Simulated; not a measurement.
# Si on Mo (100)

Aim: for Mo, prepare the clean (100) slab, then find where and how strongly Si adsorbs.

Computed with an electronic-structure code (DFT LDA, scalar-relativistic, plane waves, PAW, unless a step's input says otherwise).

2 further runs of the same task are left out: 2 set aside as unsound or not needed.

### Step 1. The starting structure

Symmetry: Im-3m, No. 229, cubic system. The conventional cell has a = 3.111 Å, b = 3.111 Å, c = 3.111 Å, α = 90.00°, β = 90.00°, γ = 90.00°. Mo (site symmetry m-3m) has 8 Mo at 2.69 Å as nearest neighbours.

Coordinates:

```cif
data_structure
_symmetry_space_group_name_H-M 'Im-3m'
_symmetry_Int_Tables_number 229
_cell_length_a 3.1113
_cell_length_b 3.1113
_cell_length_c 3.1113
_cell_angle_alpha 90.000
_cell_angle_beta 90.000
_cell_angle_gamma 90.000
_cell_volume 30.12
loop_
_atom_site_label
_atom_site_type_symbol
_atom_site_symmetry_multiplicity
_atom_site_Wyckoff_symbol
_atom_site_fract_x
_atom_site_fract_y
_atom_site_fract_z
_atom_site_occupancy
Mo1 Mo 2 a 0.00000 0.00000 0.00000 1
```

It is the result of an earlier relaxation at this level (volume 15.06 Å³/atom; gap on the mesh: none (metal)).

### Step 2. The slab

Planes are indexed in the bulk's conventional cell (Im-3m (No. 229)), a = 3.111 Å, b = 3.111 Å, c = 3.111 Å, α = 90.00°, β = 90.00°, γ = 90.00°.

A (100) slab, 6.2 Å thick as cut, with 17 Å of vacuum; its outer planes are Mo (top) and Mo (bottom).

The slab as cut. Its planes from the bottom up:

| plane | atoms per cell | height over the lowest (Å) |
| --- | --- | --- |
| 1 | Mo | 0.00 |
| 2 | Mo | 1.56 |
| 3 | Mo | 3.11 |
| 4 | Mo | 4.67 |
| 5 | Mo | 6.22 |

### Step 3. The clean surface, relaxed

input.yaml reads:

```yaml
crystal:
  lattice:
    - [3.1113246204, 0.0, 0.0]
    - [0.0, 3.1113246204, 0.0]
    - [0.0, 0.0, 23.2226492409]
  atoms:
    - { symbol: Mo, position: [0.5, 0.5, 0.3660219776] }
    - { symbol: Mo, position: [0.0, 0.0, 0.4330109888] }
    - { symbol: Mo, position: [0.5, 0.5, 0.5] }
    - { symbol: Mo, position: [0.0, 0.0, 0.5669890112] }
    - { symbol: Mo, position: [0.5, 0.5, 0.6339780224] }
basis:
  ecutwfc: 420
kpoints:
  mp_grid: { grid: [9, 9, 1] }
hamiltonian:
  xc: lda
scf:
  occupations: { method: gaussian, width: 0.1 }
output:
  forces: true
  eigenvalues: true
  write_density: true
  write_potential: true
  elf: true
  volumetric_format: npy
relax:
  adjacent_minimum: "off"
  f_tol: 0.03
  max_steps: 70
  constraints: [{ sites: [0, 1] }]
efield:
  axis: 3
  dipole_correction: true
```

Command:

```sh
$ dft run input.yaml --threads 1 --pin off --max-ram 2560MiB --backend cpu --events-out ev --progress --plain --runs-dir out
```

Output:

```text
Warning: RAYON_NUM_THREADS=1 ignored (pool sized by the plan → 1); use --threads N
Engine: dft, aarch64-unknown-linux-gnu
Pseudopotentials: kind: paw
Pseudopotential: Mo, paw, valence charge 14, recommended cutoff 420 eV (normal), Mo.paw
Functional definition: SPW92
  exchange = slater_x
  correlation = pw_c
Crystal: 5 atoms, lattice volume = 224.803 Å³
Basis set: ecut = 420 eV, 4413 PW (Γ)
Bands: 42, of which v1, the nominal top of the filled ones, is band 35 counted from 1 (34 counted from 0)
Symmetry: 8 space group operations
k-points: 15 of 81
Non-local potential: Mo, projectors of the file, l = 0: 3, l = 1: 2, l = 2: 2, l = 3: 1
PAW form: soft (Blöchl's): semilocal exchange-correlation on the pseudo side does not see the compensation charge
PAW frozen core: Mo, regenerated for the run's functional, and the local potential with it (the file was generated under x = pbe(κ = 0.804, μ = 0.2195149727645171), c = pbe(β = 0.06672455060314922))
PAW one-centre angular grid: Mo, 590 points (default); XC on 64 Gauss nodes
Initial density: superposition of atomic densities (neutral atoms: chi_scale 0, normalization atom), corrected by the library's trained network
Initial wavefunctions: pseudopotential atomic-orbital guess
Functional: x = slater, c = lda
SCF iter   1: F=—  HF=-24209.495958 eV  |F-HF|=—  |Δ(HF+E_count)|=         —  Δρ=9.25e-3  dr2=5.95e-1  ethr=1.77e-3  p=-0.000 e·Å  D=-6.17e-15 V/Å  ΔV_dip=0.00 eV  dr2_dipole=4.59e-9  V_vac-E_F(+/−)=4.30/4.30 eV  ⟨swp⟩=8.3  Hψ=3021  notcnv=0
efield: sawtooth ramp at fractional position 0.9500 (placed from the atoms, in the widest stretch of the axis that holds none; the zero of the levels goes with the place), width 0.1000; the density the first Hamiltonian is built on has a dipole p = -0.000 e·Å; the dipole correction subtracts the counter field D = -6.17e-15 V/Å, which shifts the + side's vacuum level by +0.00 eV against the − side's; the planar-averaged density in the ramp window peaks in size at 1.1e-5 e/Å³
preconditioner: auto → LDOS  [metal: Δε(μ)=0.009 eV  Ē_g=3.632 eV  σ=0.100 eV  W_gap=0.05  n_scr=44 (ndim 8)  ℏωp=13.6 eV  f_vac=0.570  D(μ)=7.93/eV (n_scr^D=62)  β→1.0]
SCF iter   2: F=—  HF=-24209.458609 eV  |F-HF|=—  |Δ(HF+E_count)|=   3.73e-2  Δρ=4.12e-3  dr2=5.79e-2  ethr=8.49e-4  p=-0.000 e·Å  D=-1.01e-5 V/Å  ΔV_dip=0.00 eV  dr2_dipole=2.93e-9  V_vac-E_F(+/−)=4.31/4.31 eV  ⟨swp⟩=2.0  Hψ=833  notcnv=0  defer=17
SCF iter   3: F=—  HF=-24209.453536 eV  |F-HF|=—  |Δ(HF+E_count)|=   5.07e-3  Δρ=1.67e-3  dr2=1.19e-2  ethr=8.27e-5  p=-0.000 e·Å  D=-4.23e-6 V/Å  ΔV_dip=0.00 eV  dr2_dipole=2.18e-10  V_vac-E_F(+/−)=4.32/4.32 eV  ⟨swp⟩=2.3  Hψ=881  notcnv=0  defer=17
SCF iter   4: F=—  HF=-24209.452564 eV  |F-HF|=—  |Δ(HF+E_count)|=   9.73e-4  Δρ=5.36e-4  dr2=2.03e-3  ethr=1.69e-5  p=-0.000 e·Å  D=-2.91e-6 V/Å  ΔV_dip=0.00 eV  dr2_dipole=9.30e-12  V_vac-E_F(+/−)=4.33/4.33 eV  ⟨swp⟩=2.1  Hψ=826  notcnv=0  defer=9
SCF iter   5: F=—  HF=-24209.452343 eV  |F-HF|=—  |Δ(HF+E_count)|=   2.21e-4  Δρ=1.25e-4  dr2=1.58e-4  ethr=2.90e-6  p=-0.000 e·Å  D=-2.40e-6 V/Å  ΔV_dip=0.00 eV  dr2_dipole=5.18e-11  V_vac-E_F(+/−)=4.34/4.34 eV  ⟨swp⟩=2.0  Hψ=792  notcnv=0  defer=9
SCF iter   6: F=-24209.452336 eV  HF=-24209.452338 eV  |F-HF|=1.96e-6  |Δ(HF+E_count)|=   5.11e-6  Δρ=3.05e-5  dr2=9.17e-6  ethr=3.21e-8  p=-0.000 e·Å  D=-1.49e-6 V/Å  ΔV_dip=0.00 eV  dr2_dipole=3.03e-11  V_vac-E_F(+/−)=4.35/4.35 eV  ⟨swp⟩=19.2  Hψ=6723  notcnv=0
SCF 1 converged in 6 iterations: F = -24209.452336 eV  dr2 = 9.17e-6
relax step   1: F+E_penalty+E_count = -24209.45233591 eV  Δ(F+E_penalty+E_count) = +0.000e0 eV  max|allowed force component| = 1.448e0 eV/Å  Δτ_max = 0.0000 Å  (6 SCF iters, dr2 threshold 2.25e-5 eV, accepted)
[... 12 lines left out ...]
relax step   2: F+E_penalty+E_count = -24209.55235263 eV  Δ(F+E_penalty+E_count) = -1.000e-1 eV  max|allowed force component| = 9.757e-1 eV/Å  Δτ_max = 0.1946 Å  (6 SCF iters, dr2 threshold 1.00e-4 eV, accepted)
[... 10 lines left out ...]
relax step   3: F+E_penalty+E_count = -24209.60384364 eV  Δ(F+E_penalty+E_count) = -5.149e-2 eV  max|allowed force component| = 2.166e-1 eV/Å  Δτ_max = 0.0736 Å  (6 SCF iters, dr2 threshold 5.95e-5 eV, accepted)
[... 11 lines left out ...]
relax step   4: F+E_penalty+E_count = -24209.60677842 eV  Δ(F+E_penalty+E_count) = -2.935e-3 eV  max|allowed force component| = 8.238e-2 eV/Å  Δτ_max = 0.0433 Å  (7 SCF iters, dr2 threshold 2.93e-6 eV, accepted)
[... 10 lines left out ...]
relax step   5: F+E_penalty+E_count = -24209.60751580 eV  Δ(F+E_penalty+E_count) = -7.374e-4 eV  max|allowed force component| = 2.734e-3 eV/Å  Δτ_max = 0.0154 Å  (7 SCF iters, accepted)
WARN: The output density's exchange-correlation potential varies sharply where the density is thin. Do not read a vacuum level from v_tot or v_xc, or from such a field of the output density. On a cell that repeats whose density bears no net charge and no dipole along the vacuum's axis use v_es (v_loc + v_h of the components); under efield.dipole_correction with no amplitude use v_es + v_field, which holds any external_charges[].barrier, or the levels of the report's work_function block, which leave it out; under a non-zero efield.amplitude the vacuum is tilted and has no level; on a cell that repeats and bears such a dipole with no correction it is tilted too, and efield.dipole_correction with no amplitude gives each side of its ramp a level where efield: is served; in a cell that repeats whose density bears a net charge (total_charge, or a fill off its count) it is curved and has none; of a slab under crystal.periodic whose density bears no net charge use v_es, which has a level on each side, short of where the two are joined; of another it falls or rises all the way out and has none; of a slab beside external_charges read slab_vacuum_level instead, which it has where they leave it neutral. The grid or the basis barely resolves most such structure, and the values can differ between equally converged runs; as a rule a tighter scf.convergence.dr2_threshold does not remove it. Where the density itself ripples (under the LDA too) a higher basis.ecutwfc lessens it. The files hold the spikes' plane waves up to the density's cutoff. Files: v_tot_of_output_density and the like, and their columns of v_z.tsv (output.write_potential); v_xc_of_output_density and the like, and their columns of v_comp_z.tsv (output.write_potential_components). Measured: with its Gaussian average of σ = 0.25 Å subtracted twice, the exchange-correlation potential is over 0.1 eV at 20 of the grid points where the equally averaged density (valence and model cores) is under 1e-3 e/Å³, and 0.138 eV at the most among them, at an averaged density of 1.9e-5 e/Å³. The input density's (outcome.potential() and, of a run that writes arrays, v_tot and v_xc) is over 0.1 eV, so measured, at 33 points of its own thin density, 0.138 eV at the most. See output.write_potential in the manual, Limitations
SCF converged after 7 iterations
Free energy (F): -24209.607516 eV
Harris-Foulkes:  -24209.607516 eV  (|F-HF|=3.19e-8)
Internal energy: -24209.570292 eV  (E = F + TS)
E sigma→0 (E₀):  -24209.588904 eV
Entropy (-TS):   -0.037223 eV (-7.445 meV/atom)
Fermi energy:    4.477380 eV
Dipole field:    D = 0.005333 V/Å  (p = 0.006625 e·Å, saw-weighted, corrected)
Work function:   Φ+ = 4.2613 eV   Φ− = 4.3851 eV
Levels:          The Fermi level and band energies are counted from a zero that moves with the ramp; work functions are not
--- Per-component energies (eV) ---
  E_band       = -1418.113618
  E_kinetic    = 2206.304391
  E_local      = -84259.312894  (includes V_loc(G=0)·N_el)
  E_nonlocal   = 744.348966
  E_hartree    = 40884.116094
  E_xc         = -908.175215
  E_vxc        = -1138.181589  (∫ρ·V_xc dr)
  E_paw        = -15448.690716  (= ΣΔE_a)
  E_vpaw       = -739.525030  (= ΣTr[D̂ρ^β])
  E_aug_tail   = 0.000154  (compensation charges beyond the density's cutoff)
  E_efield     = 0.000018  (sawtooth field / dipole correction)
  E_vefield    = 0.013803  (∫n·V_field dr)
  E_ewald      = 32569.474829
  E_core_change = 2.364081  (= ΣΔE_core)
  E_smearing   = -0.037223  (= −TS)
  E_closure    = 0.000000  (closes the sum)
  Σ components = -24209.607516   (vs F -24209.607516, Δ=0.00e0)
--- Forces (eV/Å), atoms counted from 1 ---
  atom   1  Mo     0.00000000     0.00000000     1.09233980
  atom   2  Mo     0.00000000     0.00000000    -1.08917691
  atom   3  Mo    -0.00000000     0.00000000    -0.00045895
  atom   4  Mo     0.00000000     0.00000000    -0.00273375
  atom   5  Mo     0.00000000     0.00000000    -0.00007843
  max |Σ_I F_I| component: 1.08e-4 eV/Å
--- Band table (eV; the first three rows and the last of 15) ---
  k-point 0: bands = ["-56.6045", "-56.3769", "-56.2753", "-56.0811", "-55.9299", "-30.9366", "-30.8673", "-30.8673", "-30.7129", "-30.5825", "-30.5825", "-30.5634", "-30.2696", "-30.2696", "-30.1519", "-29.9011", "-29.9011", "-29.8933", "-29.7132", "-29.7132", "-2.1625", "-0.9414", "-0.6018", "-0.5318", "0.1223", "0.7819", "0.9334", "2.0137", "3.1451", "3.1451", "3.2664", "3.6294", "3.6294", "4.1359", "4.2375", "4.3805", "4.3926", "4.4005", "4.4005", "5.7680", "5.7748", "5.8893"]
[... 3 lines left out ...]
--- Relaxed structure (5 steps of the walk, 5 accepted, 0 SCFs on fresh bases) ---
  F+E_penalty+E_count = -24209.60751580 eV   max|allowed force component| = 2.734e-3 eV/Å
  atoms:
    - { symbol: Mo, position: [0.5, 0.5, 0.36602197760000005] }
    - { symbol: Mo, position: [0.0, 0.0, 0.43301098880000005] }
    - { symbol: Mo, position: [0.5, 0.5, 0.49828562210291505] }
    - { symbol: Mo, position: [2.4760257181259774e-34, 0.0, 0.5678918547789066] }
    - { symbol: Mo, position: [0.5, 0.5, 0.6268485148831313] }
```

Wall time 80 s (1 thread of Arm Neoverse V2, shared host); peak memory 0.41 GiB.

Relaxation path:

| step | E - E(step 1) (eV/cell) | largest force component (eV/Å) |
| --- | --- | --- |
| 1 | 0.0000 | 1.4479 |
| 2 | -0.1000 | 0.9757 |
| 3 | -0.1515 | 0.2166 |
| 4 | -0.1544 | 0.0824 |
| 5 | -0.1552 | 0.0027 |

Step 1 is the start.

A dipole layer in the vacuum cancels the field that periodic copies would set up if the slab's two faces differ.

Atoms 1, 2 (counted from 1; the input counts from 0) are held at their places.

This gives work function 4.26 eV (top face), 4.39 eV (bottom face); dipole along +c 0.007 e·Å per cell.

Plane-averaged electrostatic potential energy of an electron across the slab, counted from the Fermi level:

(z (Å), V (eV)): (2.61, 4.38), (2.90, 4.38), (3.19, 4.38), (3.77, 4.38), (4.06, 4.38), (4.35, 4.38), (4.64, 4.38), (5.23, 4.36), (5.52, 4.33), (5.81, 4.28), (6.10, 4.18), (6.68, 3.66), (6.97, 3.03), (7.26, 1.85), (7.55, -0.56), (8.13, -12.05), (8.42, -15.96), (8.71, -15.29), (9.00, -11.33), (9.58, -11.70), (9.87, -15.77), (10.16, -16.59), (10.45, -13.54), (11.03, -11.62), (11.32, -15.42), (11.61, -16.78), (11.90, -14.04), (12.48, -8.76), (12.77, -12.69), (13.06, -16.43), (13.35, -16.52), (13.93, -12.91), (14.22, -14.99), (14.51, -16.66), (14.80, -14.29), (15.39, -2.39), (15.68, 1.05), (15.97, 2.57), (16.26, 3.36), (16.84, 4.01), (17.13, 4.13), (17.42, 4.19), (17.71, 4.23), (18.29, 4.25), (18.58, 4.26), (18.87, 4.26), (19.16, 4.26), (19.74, 4.26), (20.03, 4.26), (20.32, 4.26)

Density in a lattice plane of the grid's cell (edges 3.11 and 23.22 Å, at 0.500 of the third edge), which holds Mo.

Ten even steps from ' ' (0.00 e/Å³) to '@' (6.46 e/Å³):
```
            
            
            
            
            
            
    --##--  
    ::++::  
            
    ##@@##  
            
    ..::..  
    ++@@++  
            
            
            
            
            
            
            
```
Columns run along the first of these edges and rows up along the second, over one cell in 6 and 20 even steps from the bottom left corner. Atoms in the plane (fractional): Mo at (0.50, 0.37), Mo at (0.50, 0.50), Mo at (0.50, 0.63).

ELF in the same plane.

Ten even steps from ' ' (0.00) to '@' (0.72):
```
            
            
            
            
            
::....  ....
==::@@@@@@::
**--**%%**--
++++--::--++
++::@@==@@::
++++--::--++
++====**====
==--@@%%@@--
--::..  ..::
..          
            
            
            
            
            
```
Columns run along the first of these edges and rows up along the second, over one cell in 6 and 20 even steps from the bottom left corner. Atoms in the plane (fractional): Mo at (0.50, 0.37), Mo at (0.50, 0.50), Mo at (0.50, 0.63).

Both are smooth fields of the valence electrons: close to the nuclei they are not physical.

The highest ELF values outside the cores: 0.47 between the atoms, 1.7 Å from Mo.

(Part 1 of 4 ends here.)
